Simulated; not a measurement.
# CH7BSeSi: single points with varied inputs

Aim: run CH7BSeSi under a spread of inputs, and see what each costs and gives.

Method: the settings change from run to run; program: unnamed code, Gaussian basis.

**1. The molecule**

An earlier PBE0-D4 in a triple-zeta def2 set relaxation fixed the geometry.

11 atoms, charge 0, spin multiplicity 1.

Atoms are counted from 1 here; the program's logs count them from 0.

Bond lengths: C1–Se2 1.952 Å, C1–H5 1.089 Å, C1–H6 1.089 Å, C1–H7 1.087 Å, Se2–B3 1.882 Å, B3–Si4 2.005 Å, B3–H8 1.195 Å, Si4–H9 1.491 Å, Si4–H10 1.489 Å, Si4–H11 1.491 Å. Angles: Se2–C1–H5 108.7°, Se2–C1–H6 108.7°, Se2–C1–H7 108.7°, H5–C1–H6 109.8°, H5–C1–H7 110.5°, H6–C1–H7 110.5°, C1–Se2–B3 103.7°, Se2–B3–Si4 118.4°, Se2–B3–H8 118.5°, Si4–B3–H8 123.1°, B3–Si4–H9 110.2°, B3–Si4–H10 112.8°, B3–Si4–H11 110.1°, H9–Si4–H10 108.1°, H9–Si4–H11 107.4°, H10–Si4–H11 108.1°.

**2. PBEsol/aug-cc-pVTZ**

Options: charge -1, multiplicity 2, coordinates scaled by 0.92, the search for lower states set to full.

Input file in.yaml:

```yaml
crystal:
  periodic: [false, false, false]
  atoms:
    - {symbol: C, position_ang: [-1.242018, 1.779282, 0.785466]}
    - {symbol: Se, position_ang: [0.331056, 1.141369, 0.198228]}
    - {symbol: B, position_ang: [0.001667, -0.526780, -0.127239]}
    - {symbol: Si, position_ang: [1.371988, -1.584375, -0.763894]}
    - {symbol: H, position_ang: [-1.543736, 2.507940, 0.168128]}
    - {symbol: H, position_ang: [-1.114037, 2.148377, 1.707681]}
    - {symbol: H, position_ang: [-1.907636, 1.032584, 0.796793]}
    - {symbol: H, position_ang: [-1.013783, -0.906836, 0.055870]}
    - {symbol: H, position_ang: [1.030840, -2.118331, -1.980524]}
    - {symbol: H, position_ang: [2.546435, -0.895333, -0.915617]}
    - {symbol: H, position_ang: [1.599298, -2.630338, 0.094060]}
basis:
  gaussian: {orbitals: aug-cc-pVTZ}
total_charge: -1
magnetization: {spin_polarized: true, initial_magnetization: 1}
hamiltonian: {xc: {name: PBEsol}}
scf: {lower_state_search: full}
```

Launch:

```
dft run in.yaml --threads 4 --pin off --events-out ev --progress --plain --max-ram 10444MiB
```

Output:

```text
Functional definition: PBEsol
  name "PBEsol"
  cite "Perdew et al., Phys. Rev. Lett. 100, 136406 (2008) doi:10.1103/PhysRevLett.100.136406"
  cite "Perdew, Burke & Ernzerhof, Phys. Rev. Lett. 77, 3865 (1996) doi:10.1103/PhysRevLett.77.3865"
  parent pbesol
  exchange = pbesol_x
  correlation = pbesol_c
1649 factors; their error is unknown
mean field evaluation 1: about -74955.1680 eV, gradient 5.4e1 eV
mean field evaluation 2: about -74876.3412 eV, gradient 9.9e1 eV
mean field evaluation 4: about -74969.5335 eV, gradient 1.2e1 eV
mean field evaluation 8: about -74970.1584 eV, gradient 3.8e0 eV
mean field evaluation 16: about -74970.3690 eV, gradient 2.4e0 eV
mean field evaluation 32: about -74970.4545 eV, gradient 7.3e-5 eV
mean field evaluation 64: about -74970.4535 eV, gradient 2.4e-3 eV
mean field evaluation 96: about -74943.4805 eV, gradient 4.9e1 eV
mean field evaluation 128: about -74947.0674 eV, gradient 6.6e1 eV
mean field evaluation 160: about -74970.1827 eV, gradient 3.5e0 eV
mean field evaluation 192: about -74969.7628 eV, gradient 7.3e0 eV
mean field -74970.45450860 eV, -2755.1133863919 hartree, gradient 1.9e-6 eV, S^2 0.751646; 16 other end points of the search recorded, 0 dependent functions left out
reference -74970.45458694 eV, -2755.1133892707 hartree; 34, 33 occupied and 328, 329 virtual orbitals, 1649 factors
Total energy: -74970.45458694 eV, -2755.1133892707 hartree
```

It took 99 s on 4 threads of AMD EPYC 7R43, shared host; peak memory 2.1 GiB.

⟨S²⟩ 0.752.

**3. wB97X/def2-SVP**

Set apart from the defaults: multiplicity 3.

Input file in.yaml:

```yaml
crystal:
  periodic: [false, false, false]
  atoms:
    - {symbol: C, position_ang: [-1.350019, 1.934003, 0.853767]}
    - {symbol: Se, position_ang: [0.359844, 1.240618, 0.215465]}
    - {symbol: B, position_ang: [0.001812, -0.572587, -0.138303]}
    - {symbol: Si, position_ang: [1.491291, -1.722146, -0.830320]}
    - {symbol: H, position_ang: [-1.677974, 2.726021, 0.182748]}
    - {symbol: H, position_ang: [-1.210909, 2.335193, 1.856175]}
    - {symbol: H, position_ang: [-2.073518, 1.122373, 0.866080]}
    - {symbol: H, position_ang: [-1.101938, -0.985691, 0.060729]}
    - {symbol: H, position_ang: [1.120479, -2.302533, -2.152743]}
    - {symbol: H, position_ang: [2.767865, -0.973188, -0.995236]}
    - {symbol: H, position_ang: [1.738367, -2.859063, 0.102239]}
basis:
  gaussian: {orbitals: def2-SVP}
magnetization: {spin_polarized: true, initial_magnetization: 2}
hamiltonian: {xc: {name: wB97X}}
output: {forces: true}
```

Launched as before.

Output:

```text
Functional definition: wB97X
  name "wB97X"
  cite "Chai & Head-Gordon, J. Chem. Phys. 128, 084106 (2008) doi:10.1063/1.2834918"
  cite "Becke, J. Chem. Phys. 107, 8554 (1997) doi:10.1063/1.475007"
  parameter omega = 0.3/bohr
  parameter cx = 0.157706
  parameter cx1 = 0.726479
  parameter cx2 = 1.04760
  parameter cx3 = -5.70635
  parameter cx4 = 13.2794
  parameter css1 = -4.33879
  parameter css2 = 18.2308
  parameter css3 = -31.7430
  parameter css4 = 17.2901
  parameter cos1 = 2.37031
  parameter cos2 = -11.3995
  parameter cos3 = 6.58405
  parameter cos4 = -3.78132
  # The coefficients of nought are those of the uniform gas.
  exchange = spin_sum(e_x_unif_sr(omega)*poly(b97_u_x, 1 - cx, cx1, cx2, cx3, cx4)) + cx*exact_x_sr(omega)
      + exact_x_lr(omega)
  correlation = spin_sum(e_c_pw_same_spin*poly(b97_u_same, 1, css1, css2, css3, css4))
      + integral(e_c_pw_opposite_spin*poly(b97_u_opposite, 1, cos1, cos2, cos3, cos4))
1126 factors; integrals over basis functions are off by at most 1.3e-3 eV
336 factors; integrals over basis functions are off by at most 9.7e-6 eV
mean field evaluation 1: about -75036.9014 eV, gradient 2.0e1 eV
mean field evaluation 2: about -75038.4093 eV, gradient 1.4e1 eV
mean field evaluation 4: about -75039.2073 eV, gradient 7.6e-1 eV
mean field evaluation 8: about -75039.2756 eV, gradient 1.1e-1 eV
mean field evaluation 16: about -75039.2759 eV, gradient 5.1e-4 eV
mean field evaluation 32: about -75039.2759 eV, gradient 2.0e-6 eV
mean field -75039.27594801 eV, -2757.6425276413 hartree, gradient 2.0e-6 eV, S^2 2.007388; 4 other end points of the search recorded, 0 dependent functions left out
the calculation of the forces begins
reference -75039.27591795 eV, -2757.6425265366 hartree; 34, 32 occupied and 79, 81 virtual orbitals, 1126 factors
Total energy: -75039.27591795 eV, -2757.6425265366 hartree
Atom 0 at    -1.350019     1.934003     0.853767 Å, force     0.577506    -0.430540    -0.247381 eV/Å
Atom 1 at     0.359844     1.240618     0.215465 Å, force     0.035929     3.427923     0.844730 eV/Å
Atom 2 at     0.001812    -0.572587    -0.138303 Å, force     0.158929    -3.409811    -0.895785 eV/Å
Atom 3 at     1.491291    -1.722146    -0.830320 Å, force    -0.924804     0.399732     0.351400 eV/Å
Atom 4 at    -1.677974     2.726021     0.182748 Å, force    -0.051465     0.349759    -0.220864 eV/Å
Atom 5 at    -1.210909     2.335193     1.856175 Å, force     0.102718     0.225115     0.332401 eV/Å
Atom 6 at    -2.073518     1.122373     0.866080 Å, force    -0.167972    -0.289163    -0.024169 eV/Å
Atom 7 at    -1.101938    -0.985691     0.060729 Å, force    -0.351195     0.046148     0.108170 eV/Å
Atom 8 at     1.120479    -2.302533    -2.152743 Å, force     0.152228    -0.173967    -0.195085 eV/Å
Atom 9 at     2.767865    -0.973188    -0.995236 Å, force     0.261979     0.076602    -0.052589 eV/Å
Atom 10 at     1.738367    -2.859063     0.102239 Å, force     0.206147    -0.221798    -0.000826 eV/Å
Dipole moment:    -0.423181     1.125101     0.394919 e Å
```

It took 19 s on 4 threads of AMD EPYC 7R43, shared host; peak memory 0.56 GiB.

Largest force 3.531 eV/Å, dipole 6.08 D, ⟨S²⟩ 2.007.

**4. r2SCAN/def2-TZVPP**

Set apart from the defaults: charge +1, multiplicity 2, D4 dispersion.

in.yaml: that of step 3 with these lines changed.

```diff
@@ -15,5 +15,6 @@
 basis:
-  gaussian: {orbitals: def2-SVP}
-magnetization: {spin_polarized: true, initial_magnetization: 2}
-hamiltonian: {xc: {name: wB97X}}
+  gaussian: {orbitals: def2-TZVPP}
+total_charge: 1
+magnetization: {spin_polarized: true, initial_magnetization: 1}
+hamiltonian: {xc: {name: r2SCAN}, dispersion: d4}
 output: {forces: true}
```

Same command.

Output:

```text
Functional definition: r2SCAN
  name "r2SCAN"
  cite "Furness, Kaplan, Ning, Perdew & Sun, J. Phys. Chem. Lett. 11, 8208 (2020) doi:10.1021/acs.jpclett.0c02405"
  cite "Furness, Kaplan, Ning, Perdew & Sun, J. Phys. Chem. Lett. 11, 9248 (2020) doi:10.1021/acs.jpclett.0c03077"
  parent r2scan
  parameter k0 = 0.174
  parameter k1 = 0.065
  parameter a1 = 4.9479
  exchange = r2scan_x(k0 = k0, k1 = k1, a1 = a1)
  correlation = r2scan_c
1437 factors; their error is unknown
mean field evaluation 1: about -75031.5745 eV, gradient 5.0e1 eV
mean field evaluation 2: about -75013.1516 eV, gradient 7.1e1 eV
mean field evaluation 4: about -75041.0118 eV, gradient 1.8e1 eV
mean field evaluation 8: about -75043.9517 eV, gradient 1.4e0 eV
mean field evaluation 16: about -75043.9137 eV, gradient 2.2e-3 eV
mean field evaluation 32: about -75043.9136 eV, gradient 3.4e-5 eV
mean field evaluation 64: about -75043.2998 eV, gradient 1.6e0 eV
mean field -75043.91364724 eV, -2757.8129599444 hartree, gradient 9.4e-6 eV, S^2 0.756212; 8 other end points of the search recorded, 0 dependent functions left out
the calculation of the forces begins
reference -75043.91366489 eV, -2757.8129605929 hartree; 33, 32 occupied and 217, 218 virtual orbitals, 1437 factors
Total energy: -75043.96211454 eV, -2757.8147410848 hartree
Atom 0 at    -1.350019     1.934003     0.853767 Å, force    -0.098129    -0.520431    -0.076898 eV/Å
Atom 1 at     0.359844     1.240618     0.215465 Å, force    -0.018248     2.302233     0.576762 eV/Å
Atom 2 at     0.001812    -0.572587    -0.138303 Å, force    -0.466689    -2.427471    -0.474949 eV/Å
Atom 3 at     1.491291    -1.722146    -0.830320 Å, force     0.604853     0.104986    -0.145782 eV/Å
Atom 4 at    -1.677974     2.726021     0.182748 Å, force     0.144410     0.218655    -0.083212 eV/Å
Atom 5 at    -1.210909     2.335193     1.856175 Å, force     0.190883     0.183450     0.074060 eV/Å
Atom 6 at    -2.073518     1.122373     0.866080 Å, force     0.070269    -0.009071    -0.027556 eV/Å
Atom 7 at    -1.101938    -0.985691     0.060729 Å, force     0.150262     0.157608    -0.001516 eV/Å
Atom 8 at     1.120479    -2.302533    -2.152743 Å, force    -0.212495    -0.016742     0.000977 eV/Å
Atom 9 at     2.767865    -0.973188    -0.995236 Å, force    -0.178096     0.046911     0.061260 eV/Å
Atom 10 at     1.738367    -2.859063     0.102239 Å, force    -0.187020    -0.040128     0.096854 eV/Å
Dipole moment:    -0.453876     0.209309     0.175471 e Å
```

Run time: 38 s. Hardware: 4 threads of AMD EPYC 7R43, shared host; peak memory 0.93 GiB.

Largest force 2.517 eV/Å, ⟨S²⟩ 0.756.

**5. wPBEh/def2-SVPD**

in.yaml: that of step 4 with these lines changed.

```diff
@@ -15,6 +15,4 @@
 basis:
-  gaussian: {orbitals: def2-TZVPP}
-total_charge: 1
-magnetization: {spin_polarized: true, initial_magnetization: 1}
-hamiltonian: {xc: {name: r2SCAN}, dispersion: d4}
+  gaussian: {orbitals: def2-SVPD}
+hamiltonian: {xc: {name: wPBEh}}
 output: {forces: true}
```

Same command.

Output:

```text
Functional definition: wPBEh
  name "wPBEh"
  cite "Heyd, Scuseria & Ernzerhof, J. Chem. Phys. 118, 8207 (2003) doi:10.1063/1.1564060"
  cite "Krukau, Vydrov, Izmaylov & Scuseria, J. Chem. Phys. 125, 224106 (2006) doi:10.1063/1.2404663"
  cite "Heyd & Scuseria, J. Chem. Phys. 120, 7274 (2004) doi:10.1063/1.1668634"
  cite "Ernzerhof & Perdew, J. Chem. Phys. 109, 3313 (1998) doi:10.1063/1.476928"
  cite "Perdew, Burke & Ernzerhof, Phys. Rev. Lett. 77, 3865 (1996) doi:10.1103/PhysRevLett.77.3865"
  parent pbe
  parameter a = 0.25
  parameter omega = 0.11/bohr
  exchange = wpbe_x - a*pbe_x_sr(omega) + a*exact_x_sr(omega)
  correlation = pbe_c
1576 factors; integrals over basis functions are off by at most 1.1e-3 eV
191 factors; integrals over basis functions are off by at most 5.7e-7 eV
mean field evaluation 1: about -75024.8274 eV, gradient 4.3e1 eV
mean field evaluation 2: about -75020.9640 eV, gradient 5.5e1 eV
mean field evaluation 4: about -75029.7944 eV, gradient 2.2e0 eV
mean field evaluation 8: about -75029.8299 eV, gradient 2.4e-1 eV
mean field evaluation 16: about -75029.8301 eV, gradient 5.6e-5 eV
mean field -75029.83013554 eV, -2757.2954004355 hartree, gradient 5.6e-5 eV, S^2 0.000000; 0 other end points of the search recorded, 0 dependent functions left out
the calculation of the forces begins
reference -75029.83019945 eV, -2757.2954027845 hartree; 33, 33 occupied and 128, 128 virtual orbitals, 1576 factors
Total energy: -75029.83019945 eV, -2757.2954027845 hartree
Atom 0 at    -1.350019     1.934003     0.853767 Å, force     0.211372    -0.081063    -0.078421 eV/Å
Atom 1 at     0.359844     1.240618     0.215465 Å, force     0.098780     0.107293    -0.001362 eV/Å
Atom 2 at     0.001812    -0.572587    -0.138303 Å, force     0.135311     0.027096    -0.028630 eV/Å
Atom 3 at     1.491291    -1.722146    -0.830320 Å, force    -0.027157     0.012489     0.010528 eV/Å
Atom 4 at    -1.677974     2.726021     0.182748 Å, force    -0.103703     0.199719    -0.158516 eV/Å
Atom 5 at    -1.210909     2.335193     1.856175 Å, force     0.011007     0.102668     0.255398 eV/Å
Atom 6 at    -2.073518     1.122373     0.866080 Å, force    -0.213904    -0.179415     0.018315 eV/Å
Atom 7 at    -1.101938    -0.985691     0.060729 Å, force    -0.233248    -0.087430     0.041532 eV/Å
Atom 8 at     1.120479    -2.302533    -2.152743 Å, force    -0.025054    -0.057503    -0.116367 eV/Å
Atom 9 at     2.767865    -0.973188    -0.995236 Å, force     0.119471     0.060575    -0.017655 eV/Å
Atom 10 at     1.738367    -2.859063     0.102239 Å, force     0.027126    -0.104429     0.075178 eV/Å
Dipole moment:    -0.337154     0.287377     0.163198 e Å
```

It took 4.5 s on 4 threads of AMD EPYC 7R43, shared host; peak memory 0.5 GiB.

Largest force 0.280 eV/Å, dipole 2.27 D.

**6. LC-wPBE/cc-pVTZ-DK**

Set apart from the defaults: charge -1, multiplicity 2, a grid of angular degree 47.

in.yaml: that of step 5 with these lines changed.

```diff
@@ -15,4 +15,5 @@
 basis:
-  gaussian: {orbitals: def2-SVPD}
-hamiltonian: {xc: {name: wPBEh}}
-output: {forces: true}
+  gaussian: {orbitals: cc-pVTZ-DK, final_grid: {core_spheres: 20, valence_spheres: 16, degree: 47}}
+total_charge: -1
+magnetization: {spin_polarized: true, initial_magnetization: 1}
+hamiltonian: {xc: {name: LC-wPBE}}
```

Launched as before.

Output:

```text
Functional definition: LC-wPBE
  name "LC-wPBE"
  cite "Vydrov & Scuseria, J. Chem. Phys. 125, 234109 (2006) doi:10.1063/1.2409292"
  cite "Heyd & Scuseria, J. Chem. Phys. 120, 7274 (2004) doi:10.1063/1.1668634"
  cite "Ernzerhof & Perdew, J. Chem. Phys. 109, 3313 (1998) doi:10.1063/1.476928"
  cite "Perdew, Burke & Ernzerhof, Phys. Rev. Lett. 77, 3865 (1996) doi:10.1103/PhysRevLett.77.3865"
  parent pbe
  parameter omega = 0.4/bohr
  exchange = pbe_x_sr(omega) + exact_x_lr(omega)
  correlation = pbe_c
1443 factors; their error is unknown
469 factors; integrals over basis functions are off by at most 2.9e-5 eV
mean field evaluation 1: about -75830.9664 eV, gradient 1.8e1 eV
mean field evaluation 2: about -75832.1999 eV, gradient 1.1e1 eV
mean field evaluation 4: about -75832.7070 eV, gradient 6.2e-1 eV
mean field evaluation 8: about -75832.7165 eV, gradient 6.9e-2 eV
mean field evaluation 16: about -75832.6704 eV, gradient 2.2e-4 eV
mean field -75832.67039498 eV, -2786.7992357855 hartree, gradient 5.6e-5 eV, S^2 0.757197; 0 other end points of the search recorded, 0 dependent functions left out
reference -75832.67039499 eV, -2786.7992357858 hartree; 34, 33 occupied and 201, 202 virtual orbitals, 1443 factors
Total energy: -75832.67039499 eV, -2786.7992357858 hartree
Relativity: scalar
```

It took 10 s on 4 threads of AMD EPYC 7R43, shared host; peak memory 0.64 GiB.

⟨S²⟩ 0.757.

**7. PBE0/6-31G***

Options: charge +1, multiplicity 2, restricted open-shell orbitals.

in.yaml: that of step 6 with these lines changed.

```diff
@@ -15,5 +15,6 @@
 basis:
-  gaussian: {orbitals: cc-pVTZ-DK, final_grid: {core_spheres: 20, valence_spheres: 16, degree: 47}}
-total_charge: -1
-magnetization: {spin_polarized: true, initial_magnetization: 1}
-hamiltonian: {xc: {name: LC-wPBE}}
+  gaussian: {orbitals: "6-31G*"}
+total_charge: 1
+magnetization: {spin_polarized: false, initial_magnetization: 1}
+hamiltonian: {xc: {name: PBE0}}
+output: {forces: true}
```

The command is unchanged.

Output:

```text
Functional definition: PBE0
  name "PBE0"
  cite "Adamo & Barone, J. Chem. Phys. 110, 6158 (1999) doi:10.1063/1.478522"
  cite "Perdew, Burke & Ernzerhof, Phys. Rev. Lett. 77, 3865 (1996) doi:10.1103/PhysRevLett.77.3865"
  parent pbe
  parameter a = 0.25
  parameter kappa = 0.804
  parameter beta = 0.06672455060314922
  exchange = (1 - a)*pbe_x(kappa = kappa, mu = beta*pi^2/3) + a*exact_x
  correlation = pbe_c(beta = beta)
1001 factors; integrals over basis functions are off by at most 7.5e-4 eV
mean field evaluation 1: about -75017.7016 eV, gradient 4.6e1 eV
mean field evaluation 2: about -75017.8905 eV, gradient 4.6e1 eV
mean field evaluation 4: about -75022.2435 eV, gradient 1.8e1 eV
mean field evaluation 8: about -75023.2626 eV, gradient 1.4e0 eV
mean field evaluation 16: about -75023.2727 eV, gradient 5.5e-4 eV
mean field evaluation 32: about -75023.2357 eV, gradient 2.5e0 eV
mean field evaluation 64: about -75023.0490 eV, gradient 1.6e0 eV
mean field -75023.27265272 eV, -2757.0544173866 hartree, gradient 1.5e-5 eV, S^2 0.750000; 8 other end points of the search recorded, 0 dependent functions left out
the calculation of the forces begins
reference -75023.27268034 eV, -2757.0544184019 hartree; 33, 32 occupied and 65, 66 virtual orbitals, 1001 factors
Total energy: -75023.27268034 eV, -2757.0544184019 hartree
Atom 0 at    -1.350019     1.934003     0.853767 Å, force     0.076895    -0.537237    -0.129911 eV/Å
Atom 1 at     0.359844     1.240618     0.215465 Å, force     0.087126     2.650425     0.633662 eV/Å
Atom 2 at     0.001812    -0.572587    -0.138303 Å, force    -0.545896    -2.637897    -0.506373 eV/Å
Atom 3 at     1.491291    -1.722146    -0.830320 Å, force     0.668734    -0.249975    -0.248432 eV/Å
Atom 4 at    -1.677974     2.726021     0.182748 Å, force     0.068193     0.296114    -0.152040 eV/Å
Atom 5 at    -1.210909     2.335193     1.856175 Å, force     0.166949     0.215857     0.196849 eV/Å
Atom 6 at    -2.073518     1.122373     0.866080 Å, force    -0.063824    -0.084623    -0.007109 eV/Å
Atom 7 at    -1.101938    -0.985691     0.060729 Å, force     0.067882     0.137221     0.015666 eV/Å
Atom 8 at     1.120479    -2.302533    -2.152743 Å, force    -0.218028     0.063454     0.009728 eV/Å
Atom 9 at     2.767865    -0.973188    -0.995236 Å, force    -0.121589     0.111531     0.061474 eV/Å
Atom 10 at     1.738367    -2.859063     0.102239 Å, force    -0.186442     0.035129     0.126486 eV/Å
Dipole moment:    -0.516717     0.321279     0.220236 e Å
```

Wall time 8 s (4 threads of AMD EPYC 7R43, shared host); peak memory 0.36 GiB.

Largest force 2.741 eV/Å.

**8. PBE0/cc-pVTZ**

Set apart from the defaults: D3(BJ) with three-body dispersion.

in.yaml: that of step 7 with these lines changed.

```diff
@@ -15,6 +15,4 @@
 basis:
-  gaussian: {orbitals: "6-31G*"}
-total_charge: 1
-magnetization: {spin_polarized: false, initial_magnetization: 1}
-hamiltonian: {xc: {name: PBE0}}
+  gaussian: {orbitals: cc-pVTZ}
+hamiltonian: {xc: {name: PBE0}, dispersion: d3bjatm}
 output: {forces: true}
```

Launched as before.

Output:

```text
Functional definition: PBE0
  name "PBE0"
  cite "Adamo & Barone, J. Chem. Phys. 110, 6158 (1999) doi:10.1063/1.478522"
  cite "Perdew, Burke & Ernzerhof, Phys. Rev. Lett. 77, 3865 (1996) doi:10.1103/PhysRevLett.77.3865"
  parent pbe
  parameter a = 0.25
  parameter kappa = 0.804
  parameter beta = 0.06672455060314922
  exchange = (1 - a)*pbe_x(kappa = kappa, mu = beta*pi^2/3) + a*exact_x
  correlation = pbe_c(beta = beta)
1508 factors; their error is unknown
mean field evaluation 1: about -75037.7231 eV, gradient 4.6e1 eV
mean field evaluation 2: about -75034.8639 eV, gradient 5.5e1 eV
mean field evaluation 4: about -75042.9873 eV, gradient 1.8e0 eV
mean field evaluation 8: about -75042.9946 eV, gradient 3.5e-2 eV
mean field evaluation 16: about -75043.3708 eV, gradient 2.4e-5 eV
mean field -75043.37082843 eV, -2757.7930117210 hartree, gradient 2.4e-5 eV, S^2 0.000000; 0 other end points of the search recorded, 0 dependent functions left out
the calculation of the forces begins
reference -75043.37086180 eV, -2757.7930129475 hartree; 33, 33 occupied and 202, 202 virtual orbitals, 1508 factors
Total energy: -75043.58699201 eV, -2757.8009555860 hartree
Atom 0 at    -1.350019     1.934003     0.853767 Å, force    -0.042522     0.017462     0.015982 eV/Å
Atom 1 at     0.359844     1.240618     0.215465 Å, force     0.021899     0.012393    -0.004083 eV/Å
Atom 2 at     0.001812    -0.572587    -0.138303 Å, force    -0.059682    -0.000271     0.017984 eV/Å
Atom 3 at     1.491291    -1.722146    -0.830320 Å, force    -0.004743     0.002112     0.001819 eV/Å
Atom 4 at    -1.677974     2.726021     0.182748 Å, force     0.009338    -0.022544     0.018837 eV/Å
Atom 5 at    -1.210909     2.335193     1.856175 Å, force    -0.004511    -0.011904    -0.028046 eV/Å
Atom 6 at    -2.073518     1.122373     0.866080 Å, force     0.019712     0.021569    -0.000390 eV/Å
Atom 7 at    -1.101938    -0.985691     0.060729 Å, force     0.023811     0.010751    -0.004252 eV/Å
Atom 8 at     1.120479    -2.302533    -2.152743 Å, force    -0.008055    -0.017581    -0.037062 eV/Å
Atom 9 at     2.767865    -0.973188    -0.995236 Å, force     0.036377     0.020279    -0.004821 eV/Å
Atom 10 at     1.738367    -2.859063     0.102239 Å, force     0.008376    -0.032265     0.024032 eV/Å
Dipole moment:    -0.342130     0.288848     0.164934 e Å
```

Run time: 5.5 s. Hardware: 4 threads of AMD EPYC 7R43, shared host; peak memory 0.72 GiB.

Largest force 0.062 eV/Å, dipole 2.29 D.

[end of part 1 of 2]
